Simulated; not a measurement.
**C2F2N2O2Sn: reading failed and doubtful runs**

3 inputs were typed for C2F2N2O2Sn. Each is run as it stands; the log then has to tell whether the result can be used.

Program: an electronic-structure code, Gaussian basis. Level of theory: the settings change from run to run. These are calculated values, not measurements.

**1. The relaxed structure**

The geometry comes from an earlier relaxation with PBE0-D4 in a triple-zeta def2 set; it is a stationary point, not always the lowest conformer. Sn takes a core potential in def2 sets; no spin-orbit term is included.

SMILES `O=C=[N][Sn]([F])([F])[N]=C=O`, 9 atoms, charge 0, spin multiplicity 1.

Atoms are counted from 1 here; the program's logs count them from 0.

Bond lengths: O1–C2 1.158 Å, C2–N3 1.210 Å, N3–Sn4 1.963 Å, Sn4–F5 1.889 Å, Sn4–F6 1.890 Å, Sn4–N7 1.963 Å, N7–C8 1.210 Å, C8–O9 1.158 Å. Angles: O1–C2–N3 175.5°, C2–N3–Sn4 134.9°, N3–Sn4–F5 110.5°, N3–Sn4–F6 110.5°, N3–Sn4–N7 108.9°, F5–Sn4–F6 106.0°, F5–Sn4–N7 110.4°, F6–Sn4–N7 110.5°, Sn4–N7–C8 134.9°, N7–C8–O9 175.5°.

**2. Input 1**

Input file in.yaml:

```yaml
crystal:
  periodic: [false, false, false]
  atoms:
    - {symbol: O, position_ang: [3.741380, -0.253572, -1.210132]}
    - {symbol: C, position_ang: [2.743302, -0.437090, -0.722206]}
    - {symbol: N, position_ang: [1.596154, -0.692210, -0.180325]}
    - {symbol: Sn, position_ang: [-0.032824, 0.208488, -0.185265]}
    - {symbol: F, position_ang: [-0.567216, 0.642019, -1.800293]}
    - {symbol: F, position_ang: [0.212223, 1.963573, 0.630670]}
    - {symbol: N, position_ang: [-1.302554, -0.924296, 0.927833]}
    - {symbol: C, position_ang: [-2.493425, -0.599040, 1.185403]}
    - {symbol: O, position_ang: [-3.569246, -0.619689, 1.621465]}
basis:
  gaussian: {orbitals: def2-TZVP}
magnetization: {spin_polarized: true, initial_magnetization: 2}
hamiltonian: {xc: {name: BHLYP}, dispersion: d4}
relax: {f_tol: 0.001, max_steps: 3}
output: {forces: true}
```

The run is started by

```sh
> dft run in.yaml --threads 8 --pin off --events-out ev --progress --plain --max-ram 18278MiB
```

Output:

```text
Functional definition: BHLYP
  name "BHLYP"
  cite "Becke, J. Chem. Phys. 98, 1372 (1993) doi:10.1063/1.464304"
  cite "Becke, Phys. Rev. A 38, 3098 (1988) doi:10.1103/PhysRevA.38.3098"
  cite "Lee, Yang & Parr, Phys. Rev. B 37, 785 (1988) doi:10.1103/PhysRevB.37.785"
  parameter a = 0.5
  exchange = (1 - a)*b88_x + a*exact_x
  correlation = lyp_c
1968 factors; their error is unknown
mean field evaluation 1: about -20396.4465 eV, gradient 5.4e1 eV
mean field evaluation 2: about -20385.7207 eV, gradient 7.5e1 eV
mean field evaluation 4: about -20405.7890 eV, gradient 3.9e0 eV
mean field evaluation 8: about -20406.1322 eV, gradient 1.2e0 eV
mean field evaluation 16: about -20406.7079 eV, gradient 1.9e-3 eV
mean field evaluation 32: about -20406.6741 eV, gradient 1.7e0 eV
mean field -20406.70788306 eV, -749.9326825390 hartree, gradient 3.0e-6 eV, S^2 2.038486; 6 other end points of the search recorded, 0 dependent functions left out
the calculation of the forces begins
reference -20406.70809187 eV, -749.9326902126 hartree; 42, 40 occupied and 256, 258 virtual orbitals, 1968 factors
relax step   1: F+E_penalty+E_count = -20407.05116219 eV  Δ(F+E_penalty+E_count) = +0.000e0 eV  max|allowed force component| = 8.441e0 eV/Å  Δτ_max = 0.0000 Å  (175 SCF iters, accepted)
these checks for a lower state are left out or cut short: starts, cluster_reference, orbital_swaps, neighbouring_geometries, increment
1968 factors; their error is unknown
mean field -20408.00310219 eV, -749.9802809640 hartree, gradient 5.9e-6 eV, S^2 2.044604; 0 other end points of the search recorded, 0 dependent functions left out
the calculation of the forces begins
reference -20408.00330868 eV, -749.9802885525 hartree; 42, 40 occupied and 256, 258 virtual orbitals, 1968 factors
relax step   2: F+E_penalty+E_count = -20408.34107312 eV  Δ(F+E_penalty+E_count) = -1.290e0 eV  max|allowed force component| = 4.063e0 eV/Å  Δτ_max = 0.1093 Å  (85 SCF iters, accepted)
these checks for a lower state are left out or cut short: starts, cluster_reference, orbital_swaps, neighbouring_geometries, increment
1968 factors; their error is unknown
mean field evaluation 64: about -20408.6260 eV, gradient 6.5e-5 eV
mean field -20408.62603476 eV, -750.0031733139 hartree, gradient 2.7e-6 eV, S^2 2.051004; 0 other end points of the search recorded, 0 dependent functions left out
the calculation of the forces begins
reference -20408.62623678 eV, -750.0031807379 hartree; 42, 40 occupied and 256, 258 virtual orbitals, 1968 factors
relax step   3: F+E_penalty+E_count = -20408.96348291 eV  Δ(F+E_penalty+E_count) = -6.224e-1 eV  max|allowed force component| = 3.697e0 eV/Å  Δτ_max = 0.1652 Å  (80 SCF iters, accepted)
Error: geometry relaxation did not converge after 3 steps: max|allowed force component| = 3.70e0 eV/Å (threshold 1.0e-3). Raise `relax.max_steps` over both its present limit and 3, loosen `relax.f_tol`, or start from a geometry closer to equilibrium. Where this run's directory can be resumed (`checkpoint.write`), a resume goes on for up to `relax.max_steps` more
```

Wall time 65 s (8 threads of Arm Neoverse V2, shared host); peak memory 2.2 GiB.

What is wrong: It stopped unconverged. The relaxation is allowed too few steps for its threshold. The start was also shaken off the relaxed geometry, so there is far to go. It also asks for charge 0 and multiplicity 3, another species or state than the molecule above. Cure: raise relax.max_steps, and set charge and spin to those of the species named.

**3. Input 2**

Input file in.yaml:

```yaml
crystal:
  periodic: [false, false, false]
  atoms:
    - {symbol: O, position_ang: [3.775453, -0.176669, -1.244736]}
    - {symbol: C, position_ang: [2.723699, -0.330629, -0.785031]}
    - {symbol: N, position_ang: [1.656982, -0.574235, -0.269098]}
    - {symbol: Sn, position_ang: [-0.077696, 0.340554, -0.174004]}
    - {symbol: F, position_ang: [-0.774496, 0.616903, -1.908443]}
    - {symbol: F, position_ang: [0.121450, 2.058282, 0.587764]}
    - {symbol: N, position_ang: [-1.313681, -0.746457, 0.896413]}
    - {symbol: C, position_ang: [-2.465012, -0.631733, 1.249626]}
    - {symbol: O, position_ang: [-3.558301, -0.602416, 1.630509]}
basis:
  gaussian: {orbitals: def2-TZVPP}
magnetization: {spin_polarized: true, initial_magnetization: 6}
hamiltonian: {xc: {name: r2SCAN}, dispersion: d3bjatm}
output: {forces: true}
```

The command is unchanged.

Output, shortened:

```text
Functional definition: r2SCAN
  name "r2SCAN"
  cite "Furness, Kaplan, Ning, Perdew & Sun, J. Phys. Chem. Lett. 11, 8208 (2020) doi:10.1021/acs.jpclett.0c02405"
  cite "Furness, Kaplan, Ning, Perdew & Sun, J. Phys. Chem. Lett. 11, 9248 (2020) doi:10.1021/acs.jpclett.0c03077"
  parent r2scan
[...]
1672 factors; their error is unknown
[...]
mean field -20399.46020830 eV, -749.6663354044 hartree, gradient 5.0e-6 eV, S^2 12.024681; 20 other end points of the search recorded, 0 dependent functions left out
[...]
reference -20399.46023175 eV, -749.6663362659 hartree; 44, 38 occupied and 254, 260 virtual orbitals, 1672 factors
Total energy: -20399.52530589 eV, -749.6687276965 hartree
Atom 0 at     3.775453    -0.176669    -1.244736 Å, force     3.434167     0.941324    -1.751012 eV/Å
Atom 1 at     2.723699    -0.330629    -0.785031 Å, force     1.064679    -0.590469    -0.043802 eV/Å
Atom 2 at     1.656982    -0.574235    -0.269098 Å, force    -0.332192    -2.351611     1.455546 eV/Å
Atom 3 at    -0.077696     0.340554    -0.174004 Å, force     0.201473     1.552537    -0.963988 eV/Å
Atom 4 at    -0.774496     0.616903    -1.908443 Å, force    -1.014550     0.589167    -2.271568 eV/Å
Atom 5 at     0.121450     2.058282     0.587764 Å, force     0.112287     2.395446     0.866540 eV/Å
Atom 6 at    -1.313681    -0.746457     0.896413 Å, force     7.614432    -4.872221     0.019226 eV/Å
Atom 7 at    -2.465012    -0.631733     1.249626 Å, force    -2.185847     3.758403    -1.362458 eV/Å
Atom 8 at    -3.558301    -0.602416     1.630509 Å, force    -8.894448    -1.422575     4.051516 eV/Å
Dipole moment:     0.199617    -0.681289     0.321818 e Å
```

Wall time 85 s (8 threads of Arm Neoverse V2, shared host); peak memory 1.4 GiB.

**Diagnosis.** The run converged, but a converged run isn't a right one. The spin is set far too high for this molecule. It asks for 6 unpaired electrons; the ground state has 0. Its energy belongs to an excited spin state, not the ground state. Fix: set initial_magnetization back to that of the ground state.

**4. Input 3**

Input file in.yaml:

```yaml
crystal:
  periodic: [false, false, false]
  atoms:
    - {symbol: O, position_ang: [8.305997, -0.388671, -2.738420]}
    - {symbol: C, position_ang: [5.992138, -0.727383, -1.727068]}
    - {symbol: N, position_ang: [3.645361, -1.263318, -0.592015]}
    - {symbol: Sn, position_ang: [-0.170931, 0.749219, -0.382809]}
    - {symbol: F, position_ang: [-1.703892, 1.357187, -4.198574]}
    - {symbol: F, position_ang: [0.267191, 4.528220, 1.293081]}
    - {symbol: N, position_ang: [-2.890097, -1.642206, 1.972110]}
    - {symbol: C, position_ang: [-5.423025, -1.389814, 2.749177]}
    - {symbol: O, position_ang: [-7.828262, -1.325316, 3.587120]}
basis:
  gaussian: {orbitals: def2-SVPD, point_charges: [{charge: -1.00, position_ang: [7.575, -0.134, -0.763]}]}
hamiltonian: {xc: {name: HF}}
correlation: {method: mp2}
output: {forces: true}
```

Launched as before.

Output, shortened:

```text
Functional definition: HF
  name "HF"
  cite "Fock, Z. Phys. 61, 126 (1930) doi:10.1007/BF01340294"
  parent pbe
[...]
2102 factors; integrals over basis functions are off by at most 5.7e-4 eV
[...]
mean field -20256.48793271 eV, -744.4122011864 hartree, gradient 4.0e-6 eV, S^2 0.000000; 7 other end points of the search recorded, 0 dependent functions left out; unrestricted orbitals would lower it
[...]
unrestricted determinant -20274.58508138 eV, -745.0772591335 hartree, S^2 6.9447
12 core orbitals not correlated: weight in the atoms' cores, before any rotation towards them, 1.000 or more for the frozen orbitals, at most 0.000 for the correlated occupied ones
reference -20256.48793271 eV, -744.4122011864 hartree; 29, 29 occupied and 163, 163 virtual orbitals, 2102 factors
second order -35.06489907 eV of doubles, -0.00000000 eV of singles
[...]
Total energy: -20291.55283178 eV, -745.7008124594 hartree
Atom 0 at     8.305997    -0.388671    -2.738420 Å, force    -0.331663     0.141130     1.163160 eV/Å
Atom 1 at     5.992138    -0.727383    -1.727068 Å, force     2.340468     1.205292     2.604633 eV/Å
Atom 2 at     3.645361    -1.263318    -0.592015 Å, force     1.258189     0.394179    -0.499464 eV/Å
Atom 3 at    -0.170931     0.749219    -0.382809 Å, force    -0.231326     1.050644    -0.468353 eV/Å
Atom 4 at    -1.703892     1.357187    -4.198574 Å, force     0.321576    -0.280476     0.788288 eV/Å
Atom 5 at     0.267191     4.528220     1.293081 Å, force    -0.084518    -0.883850    -0.253541 eV/Å
Atom 6 at    -2.890097    -1.642206     1.972110 Å, force    -0.955912    -0.042078     0.373813 eV/Å
Atom 7 at    -5.423025    -1.389814     2.749177 Å, force    -1.325632     0.112528     0.420759 eV/Å
Atom 8 at    -7.828262    -1.325316     3.587120 Å, force     2.378281    -0.057244    -0.834073 eV/Å
Dipole moment:     7.618627    -5.056982     0.570598 e Å
```

Run time: 40 s. Hardware: 8 threads of Arm Neoverse V2, shared host; peak memory 1 GiB.

**Diagnosis.** It ended without an error, which proves nothing about the input. The geometry is stretched to more than twice its size. The shortest distance is 2.55 Å (C8–O9), against 1.16 Å in the relaxed molecule. Its energy is no property of the relaxed molecule. Cure: use the relaxed coordinates, and remove the point charge.

**5. How the tries ended**

```csv
input,level,ended,cause,time
1,BHLYP/def2-TZVP,not converged,the relaxation is allowed too few steps for its threshold,65 s
2,r2SCAN/def2-TZVPP,converged,the spin is set far too high for this molecule,85 s
3,MP2/def2-SVPD,converged,the geometry is stretched to more than twice its size,40 s
```

1 not converged, 2 converged. The dangerous case is the input that converges on a wrong geometry, charge, spin, basis or grid: often only a look at the input shows it.
